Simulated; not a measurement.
The system is Ta3Ru.

```
Ta Ru
1.0
     0.00000    3.21829    3.21829
     3.21829    0.00000    3.21829
     3.21829    3.21829    0.00000
Ta Ru
3 1
Direct
  0.50000 0.50000 0.50000
  0.75000 0.75000 0.75000
  0.25000 0.25000 0.25000
  0.00000 0.00000 0.00000
```

The cell comes from a database or a generator and needn't be the stable form of this composition.

Base run:

```yaml
Program: an electronic-structure code
Functional: LDA
Potentials_or_basis: all-electron LAPW, scalar-relativistic
Cutoff: 259 eV
Density_cutoff: 1034 eV
Basis_error_allowed: 0.002 eV/atom
k_mesh: 7 × 7 × 7
Occupations: fermi-dirac, width 0.05 eV
Spin: no spin polarisation
```

Its results: pressure -10.4 GPa.

**Question.** The run is repeated on the same cell with these changes: functional from LDA to PBEsol. What comes out?

**Answer.** Pressure -5.1 GPa.

PBEsol binds less tightly than LDA, so the same cell stands under more pressure.

Not every run made on this cell is shown here.

Wall time of the runs with 4 atoms in the input: LDA band structure, 32 s; PBEsol band structure, 33 s. They ran on 2 threads of Arm Neoverse V2. Each time covers all that its run computed. The hosts were shared, so the times are rough. The program was a development build.
